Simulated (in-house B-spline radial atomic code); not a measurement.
**Po¹⁰⁺: binding energies from hole states**

Aim: the cost of two holes at once in Po¹⁰⁺, against the sum of the two single holes.

Method: Dirac-Hartree-Fock, average of configuration, Fermi nucleus, basis-set limit. Code: in-house B-spline radial atomic code version 1.

**1. What is computed**

```
element       : polonium (Z = 84)
charge        : +10
electrons     : 74
configuration : [Xe] 4f14 5d6
Hamiltonian   : Dirac-Coulomb
nucleus       : Fermi, rms radius 5.563 fm
```

The outer shells:

[Xe] 4f14 5d6
```
[Xe] core
4f [↑↓][↑↓][↑↓][↑↓][↑↓][↑↓][↑↓]
5d [↑↓][↑ ][↑ ][↑ ][↑ ]
```

The boxes draw the filling by Hund's rule, which heavy ions in jj coupling don't follow; these runs average over all states of the configuration.

Settings, as recorded:

```ini
Z = 84
electrons = 74.0
configuration = [Xe] 4f14 5d6
hamiltonian = dirac
method = hf
spin_polarised = False
nucleus = fermi
rms_radius = 5.5628
mass_number = 209
atomic_mass = 208.982430361
speed_of_light = 137.035999084
```

From the earlier run of the reference: total energy -22202.814528 hartree. Levels, eight at most:

```csv
orbital,occupation,energy (eV),<r> (bohr)
4d5/2,6,-655.65,0.4172
4f5/2,6,-364.91,0.4220
4f7/2,8,-358.72,0.4277
5s1/2,2,-350.42,0.8024
5p1/2,2,-297.99,0.8421
5p3/2,4,-267.99,0.9117
5d3/2,2.4,-192.36,1.033
5d5/2,3.6,-187.99,1.058
```

Single holes known from earlier runs (ΔSCF): 1s 93810.0 eV, 3p1/2 4039.90 eV, 4s 1172.61 eV, 4d3/2 673.50 eV, 5d 188.90 eV.

**2. The 4s and 5d holes**

Settings: those of step 1 with these lines changed.

```diff
@@ -1,4 +1,4 @@
 Z = 84
-electrons = 74.0
-configuration = [Xe] 4f14 5d6
+electrons = 72.0
+configuration = 1s2 2s2 2p6 3s2 3p6 3d10 4s1 4p6 4d10 4f14 5s2 5p6 5d5
 hamiltonian = dirac
```

From the run's result record (rounded, not every field):

```text
status: converged
iterations: 9
energy [hartree]: {"total": -22151.8478253, "kinetic": 25978.3145173, "nuclear": -55623.1165598, "coulomb": 7877.28482428, "exact_exchange": -384.330607075}
breit [hartree]: {"gaunt": 30.11618, "retardation": -3.191454, "frequency_dependence": -0.6386132}
qed [hartree]: {"self_energy": 23.04507, "uehling": -5.047584, "wichmann_kroll": 0.2400464}
total_with_corrections [hartree]: -22107.2897931
orbitals [hartree, bohr; first row names the columns]:
  - ["name", "occ", "eps", "<r>"]
  - ["1s1/2", 2.0, -3454.0499, 0.015539]
  - ["2s1/2", 2.0, -636.39456, 0.064643]
  - ["2p1/2", 2.0, -611.0553, 0.052976]
  - ["2p3/2", 4.0, -520.6201, 0.062104]
  - ["3s1/2", 2.0, -163.72735, 0.16794]
  - ["3p1/2", 2.0, -152.37633, 0.15861]
  - ["3p3/2", 4.0, -131.7913, 0.17508]
  - ["3d3/2", 4.0, -113.3759, 0.15212]
  - ["3d5/2", 6.0, -109.06468, 0.1571]
  - ["4s1/2", 1.0, -46.109964, 0.36968]
  - ["4p1/2", 2.0, -40.806712, 0.36901]
  - ["4p3/2", 4.0, -35.588833, 0.40178]
  - ["4d3/2", 4.0, -27.541185, 0.40365]
  - ["4d5/2", 6.0, -26.549813, 0.4141]
  - ["4f5/2", 6.0, -15.918233, 0.41434]
  - ["4f7/2", 8.0, -15.683617, 0.41972]
  - ["5s1/2", 2.0, -14.821674, 0.78551]
  - ["5p1/2", 2.0, -12.85923, 0.82085]
  - ["5p3/2", 4.0, -11.675989, 0.88572]
  - ["5d3/2", 2.0, -8.821453, 0.98605]
  - ["5d5/2", 3.0, -8.640066, 1.0081]
sum_r [bohr^k]: {"-1": 662.2507, "1": 27.82903, "2": 18.5892}
energy_minus_base [hartree]: 50.9667024
energy_minus_base_with_corrections [hartree]: 50.8381344
```

Wall time 1 s (1 thread, shared host).

energy_minus_base is the energy less that of the reference run.

**3. The 3p1/2 and 4d3/2 holes**

In configurations, a minus sign after the shell means j = l − 1/2 and a plus sign j = l + 1/2; the count of electrons follows.

Settings: those of step 2 with these lines changed.

```diff
@@ -2,3 +2,3 @@
 electrons = 72.0
-configuration = 1s2 2s2 2p6 3s2 3p6 3d10 4s1 4p6 4d10 4f14 5s2 5p6 5d5
+configuration = 1s2 2s2 2p6 3s2 3p-1 3p+4 3d10 4s2 4p6 4d-3 4d+6 4f14 5s2 5p6 5d6
 hamiltonian = dirac
```

Result record:

```text
status: converged
iterations: 10
energy [hartree]: {"total": -22027.7989772, "kinetic": 25810.9157658, "nuclear": -55228.0735487, "coulomb": 7765.71940974, "exact_exchange": -376.36060407}
breit [hartree]: {"gaunt": 29.61053, "retardation": -3.139704, "frequency_dependence": -0.646053}
qed [hartree]: {"self_energy": 23.10814, "uehling": -5.059726, "wichmann_kroll": 0.2404995}
total_with_corrections [hartree]: -21983.6506571
orbitals [hartree, bohr; first row names the columns]:
  - ["name", "occ", "eps", "<r>"]
  - ["1s1/2", 2.0, -3458.6972, 0.015537]
  - ["2s1/2", 2.0, -639.97227, 0.064588]
  - ["2p1/2", 2.0, -614.45528, 0.052988]
  - ["2p3/2", 4.0, -524.25191, 0.062047]
  - ["3s1/2", 2.0, -165.64667, 0.16733]
  - ["3p1/2", 1.0, -154.91555, 0.15862]
  - ["3p3/2", 4.0, -133.89349, 0.17439]
  - ["3d3/2", 4.0, -115.38911, 0.15149]
  - ["3d5/2", 6.0, -111.4695, 0.15624]
  - ["4s1/2", 2.0, -46.906314, 0.36569]
  - ["4p1/2", 2.0, -41.671798, 0.3657]
  - ["4p3/2", 4.0, -36.599718, 0.39772]
  - ["4d3/2", 3.0, -28.424609, 0.39614]
  - ["4d5/2", 6.0, -27.442191, 0.40842]
  - ["4f5/2", 6.0, -16.614258, 0.40507]
  - ["4f7/2", 8.0, -16.515681, 0.40928]
  - ["5s1/2", 2.0, -15.157086, 0.77691]
  - ["5p1/2", 2.0, -13.137928, 0.81105]
  - ["5p3/2", 4.0, -11.947818, 0.87334]
  - ["5d3/2", 2.4, -8.9955813, 0.97228]
  - ["5d5/2", 3.6, -8.8230478, 0.98985]
sum_r [bohr^k]: {"-1": 657.548, "1": 28.21211, "2": 19.03211}
energy_minus_base [hartree]: 175.01555
energy_minus_base_with_corrections [hartree]: 174.47727
```

Wall time 1.2 s (1 thread, shared host).

**4. The 1s and 1s holes**

Settings: those of step 3 with these lines changed.

```diff
@@ -2,3 +2,3 @@
 electrons = 72.0
-configuration = 1s2 2s2 2p6 3s2 3p-1 3p+4 3d10 4s2 4p6 4d-3 4d+6 4f14 5s2 5p6 5d6
+configuration = 2s2 2p6 3s2 3p6 3d10 4s2 4p6 4d10 4f14 5s2 5p6 5d6
 hamiltonian = dirac
```

Result record:

```text
status: converged
iterations: 10
energy [hartree]: {"total": -15252.9038479, "kinetic": 17232.4413759, "nuclear": -39525.5891612, "coulomb": 7365.41437393, "exact_exchange": -325.170436596}
breit [hartree]: {"gaunt": 10.15134, "retardation": -1.005981, "frequency_dependence": -0.04107446}
qed [hartree]: {"self_energy": 5.441795, "uehling": -0.9693485, "wichmann_kroll": 0.0460891}
total_with_corrections [hartree]: -15239.2533662
orbitals [hartree, bohr; first row names the columns]:
  - ["name", "occ", "eps", "<r>"]
  - ["2s1/2", 2.0, -662.70182, 0.063487]
  - ["2p1/2", 2.0, -645.65414, 0.051496]
  - ["2p3/2", 4.0, -547.41173, 0.060671]
  - ["3s1/2", 2.0, -171.38821, 0.16417]
  - ["3p1/2", 2.0, -161.52979, 0.15393]
  - ["3p3/2", 4.0, -139.04743, 0.17046]
  - ["3d3/2", 4.0, -120.39868, 0.1475]
  - ["3d5/2", 6.0, -115.57925, 0.15259]
  - ["4s1/2", 2.0, -48.040055, 0.35955]
  - ["4p1/2", 2.0, -43.293203, 0.35746]
  - ["4p3/2", 4.0, -37.560137, 0.39002]
  - ["4d3/2", 4.0, -29.102048, 0.39042]
  - ["4d5/2", 6.0, -27.987376, 0.40103]
  - ["4f5/2", 6.0, -16.737961, 0.39978]
  - ["4f7/2", 8.0, -16.469693, 0.40526]
  - ["5s1/2", 2.0, -15.353146, 0.76722]
  - ["5p1/2", 2.0, -13.401528, 0.79629]
  - ["5p3/2", 4.0, -12.110651, 0.86152]
  - ["5d3/2", 2.4, -9.0935657, 0.95718]
  - ["5d5/2", 3.6, -8.8899284, 0.98003]
sum_r [bohr^k]: {"-1": 470.5564, "1": 28.29742, "2": 18.72018}
energy_minus_base [hartree]: 6949.91068
energy_minus_base_with_corrections [hartree]: 6918.87456
```

Run time: 1.1 s. Hardware: 1 thread, shared host.

**5. Binding energies**

| two holes | ΔSCF (eV) | less the two single holes (eV) |
| --- | --- | --- |
| 4s and 5d | 1386.87 | 25.37 |
| 3p1/2 and 4d3/2 | 4762.42 | 49.01 |
| 1s and 1s | 189116.7 | 1496.67 |

Two holes cost more than the sum of each, because the second electron leaves a more charged ion. The excess runs from 25.4 eV (4s and 5d) to 1496.7 eV (1s and 1s); it tends to be largest where both holes are compact. Two partly filled shells share a symmetry and can mix in the average, which may lower the energy, in these hole states: 3p1/2 and 4d3/2; 4d3/2. Values are for the free ion, measured from the vacuum level.
